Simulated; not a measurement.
# C₇H₁₂O₂: a spread of methods and bases, part 2 of 2

Gaussian basis; the settings change from run to run.

## 9. BHLYP/pcseg-2

This run has unrestricted orbitals, a grid of angular degree 23, a point charge of 0.50 e beside it, D4 dispersion, relativity set to scalar, high accuracy.

File in.yaml:

```yaml
crystal:
  periodic: [false, false, false]
  atoms:
    - {symbol: C, position_ang: [0.828934, 0.048682, -3.162017]}
    - {symbol: C, position_ang: [0.997982, -0.701012, -1.859200]}
    - {symbol: C, position_ang: [-0.256173, -0.784092, -1.035736]}
    - {symbol: O, position_ang: [-1.326626, -0.377783, -1.412411]}
    - {symbol: C, position_ang: [-0.092902, -1.368292, 0.360465]}
    - {symbol: C, position_ang: [0.181934, -0.202479, 1.300000]}
    - {symbol: O, position_ang: [1.304644, 0.203167, 1.466699]}
    - {symbol: C, position_ang: [-1.027803, 0.421958, 1.936011]}
    - {symbol: C, position_ang: [-0.730585, 1.685165, 2.713115]}
    - {symbol: H, position_ang: [0.522884, 1.080251, -2.980795]}
    - {symbol: H, position_ang: [0.059443, -0.413278, -3.782050]}
    - {symbol: H, position_ang: [1.764628, 0.062007, -3.723415]}
    - {symbol: H, position_ang: [1.770919, -0.256738, -1.219390]}
    - {symbol: H, position_ang: [1.335376, -1.732028, -2.027867]}
    - {symbol: H, position_ang: [0.757163, -2.049368, 0.402207]}
    - {symbol: H, position_ang: [-1.019060, -1.876528, 0.629124]}
    - {symbol: H, position_ang: [-1.482790, -0.346710, 2.574294]}
    - {symbol: H, position_ang: [-1.759680, 0.587213, 1.135260]}
    - {symbol: H, position_ang: [-0.307093, 2.452053, 2.062585]}
    - {symbol: H, position_ang: [-0.004957, 1.495556, 3.505255]}
    - {symbol: H, position_ang: [-1.640839, 2.082956, 3.164866]}
basis:
  gaussian: {orbitals: pcseg-2, final_grid: {core_spheres: 8, valence_spheres: 7, degree: 23}, point_charges: [{charge: 0.50, position_ang: [4.767, 0.952, -0.621]}]}
magnetization: {spin_polarized: true, initial_magnetization: 0}
hamiltonian: {xc: {name: BHLYP}, dispersion: d4, pseudopotentials: {relativity: scalar}}
accuracy: high
```

The run is started by

```
dft run in.yaml --threads 4 --pin off --events-out ev --progress --plain --max-ram 66560MiB --backend cuda --devices 0, --max-vram 37GiB
```

The log of the run:

```text
Functional definition: BHLYP
  name "BHLYP"
  cite "Becke, J. Chem. Phys. 98, 1372 (1993) doi:10.1063/1.464304"
  cite "Becke, Phys. Rev. A 38, 3098 (1988) doi:10.1103/PhysRevA.38.3098"
  cite "Lee, Yang & Parr, Phys. Rev. B 37, 785 (1988) doi:10.1103/PhysRevB.37.785"
  parameter a = 0.5
  exchange = (1 - a)*b88_x + a*exact_x
  correlation = lyp_c
8293 factors; integrals over basis functions are off by at most 8.4e-8 eV
mean field evaluation 1: about -11539.4739 eV, gradient 5.5e1 eV
mean field evaluation 2: about -11541.3684 eV, gradient 5.3e1 eV
mean field evaluation 4: about -11551.9621 eV, gradient 2.8e0 eV
mean field evaluation 8: about -11552.2230 eV, gradient 2.3e-1 eV
mean field evaluation 16: about -11552.2233 eV, gradient 2.2e-4 eV
mean field -11552.22328445 eV, -424.5363753255 hartree, gradient 4.1e-8 eV, S^2 0.000000; 0 other end points of the search recorded, 0 dependent functions left out
reference -11552.22332748 eV, -424.5363769067 hartree; 35, 35 occupied and 403, 403 virtual orbitals, 8293 factors
Total energy: -11552.74431379 eV, -424.5555228003 hartree
Relativity: scalar
```

It took 17 s on 1 × H100 (card shared with other runs) with 4 threads of AMD EPYC 7R13, shared host; peak host memory 2 GiB.

⟨S²⟩ 0.000.

## 10. CCSD/def2-TZVP

Set apart from the defaults: charge +1, multiplicity 2, relativity set to none.

Edit in.yaml of step 9 so:

```diff
@@ -25,5 +25,6 @@
 basis:
-  gaussian: {orbitals: pcseg-2, final_grid: {core_spheres: 8, valence_spheres: 7, degree: 23}, point_charges: [{charge: 0.50, position_ang: [4.767, 0.952, -0.621]}]}
-magnetization: {spin_polarized: true, initial_magnetization: 0}
-hamiltonian: {xc: {name: BHLYP}, dispersion: d4, pseudopotentials: {relativity: scalar}}
-accuracy: high
+  gaussian: {orbitals: def2-TZVP}
+total_charge: 1
+magnetization: {spin_polarized: true, initial_magnetization: 1}
+hamiltonian: {xc: {name: HF}, pseudopotentials: {relativity: none}}
+correlation: {method: ccsd}
```

Launched as before.

The log of the run, shortened:

```text
Functional definition: HF
  name "HF"
  cite "Fock, Z. Phys. 61, 126 (1930) doi:10.1007/BF01340294"
  parent pbe
[...]
2408 factors; integrals over basis functions are off by at most 1.1e-3 eV
[...]
mean field -11473.68116746 eV, -421.6500057636 hartree, gradient 2.3e-6 eV, S^2 0.776901; 6 other end points of the search recorded, 0 dependent functions left out
determinant -11473.68116746 eV, -421.6500057636 hartree, with singles and doubles -11518.08589728 eV, -423.2818494860 hartree
determinant -11473.68027892 eV, -421.6499731106 hartree, with singles and doubles -11518.08503780 eV, -423.2818179009 hartree
determinant -11472.84513178 eV, -421.6192820193 hartree, with singles and doubles -11518.00642889 eV, -423.2789290764 hartree
determinant -11472.23265797 eV, -421.5967740219 hartree, with singles and doubles -11517.24663100 eV, -423.2510070191 hartree
[...]
determinant -11473.68116746 eV, -421.6500057636 hartree, with singles and doubles -11517.83396393 eV, -423.2725911063 hartree
determinant -11473.68027892 eV, -421.6499731106 hartree, with singles and doubles -11517.83318342 eV, -423.2725624228 hartree
determinant -11472.84513178 eV, -421.6192820193 hartree, with singles and doubles -11517.74065300 eV, -423.2691619926 hartree
determinant -11472.23265797 eV, -421.5967740219 hartree, with singles and doubles -11517.28787275 eV, -423.2525226253 hartree
9 core orbitals not correlated: weight in the atoms' cores, before any rotation towards them, 1.000 or more for the frozen orbitals, at most 0.000 for the correlated occupied ones
reference -11473.68116746 eV, -421.6500057636 hartree; 26, 25 occupied and 316, 317 virtual orbitals, 2408 factors
second order -41.84814538 eV of doubles, -0.00000000 eV of singles
cycle   1  -44.15278507 eV  change    1.1e-5 eV  update   6.2e-6
Total energy: -11517.83395252 eV, -423.2725906870 hartree
```

Wall time 8.2 min (1 × H100 (card shared with other runs) with 4 threads of AMD EPYC 7R13, shared host); peak host memory 7.1 GiB.

⟨S²⟩ 0.777, T1 0.031.

## 11. All runs side by side

```tsv
level	charge	multiplicity	geometry	functions	energy (eV)	time
PBE0-DH/pcseg-2	0	1	relaxed, point charge	438	-11540.191	8 s
SPW92/6-31++G**	0	1	relaxed	243	-11450.695	2 s
B3LYP/def2-SVP	0	1	shaken	186	-11540.288	8 s
revPBE/STO-3G	1	2	relaxed	57	-11393.307	2.5 s
wB97M-V/def2-mTZVP	0	1	relaxed	217	-11547.826	11 s
r2SCANh/def2-TZVPP	0	1	relaxed, point charge	447	-11546.829	8.5 s
PBE0-DH/6-31G	0	1	relaxed	105	-11529.065	6 s
BHLYP/pcseg-2	0	1	relaxed, point charge	438	-11552.744	17 s
CCSD/def2-TZVP	1	2	relaxed	351	-11517.834	8.2 min
```

## 12. Results

This closing draws on all 2 parts.

```
                                         quantity                    value
                                             runs                        9
                                         quickest     SPW92/6-31++G**, 2 s
                                          slowest  CCSD/def2-TZVP, 8.2 min
spread of total energies, same state and geometry                  97.1 eV
```

What this shows: CCSD/def2-TZVP took 245 times as long as SPW92/6-31++G**. The jobs differ in tasks and options as well as level. The totals spread over 97 eV; they can't be compared across methods or bases. At the PBE0-D4/def2-TZVP geometry and in the same state, runs without warnings or point charges leave forces up to 2.60 eV/Å (PBE0-DH/6-31G).
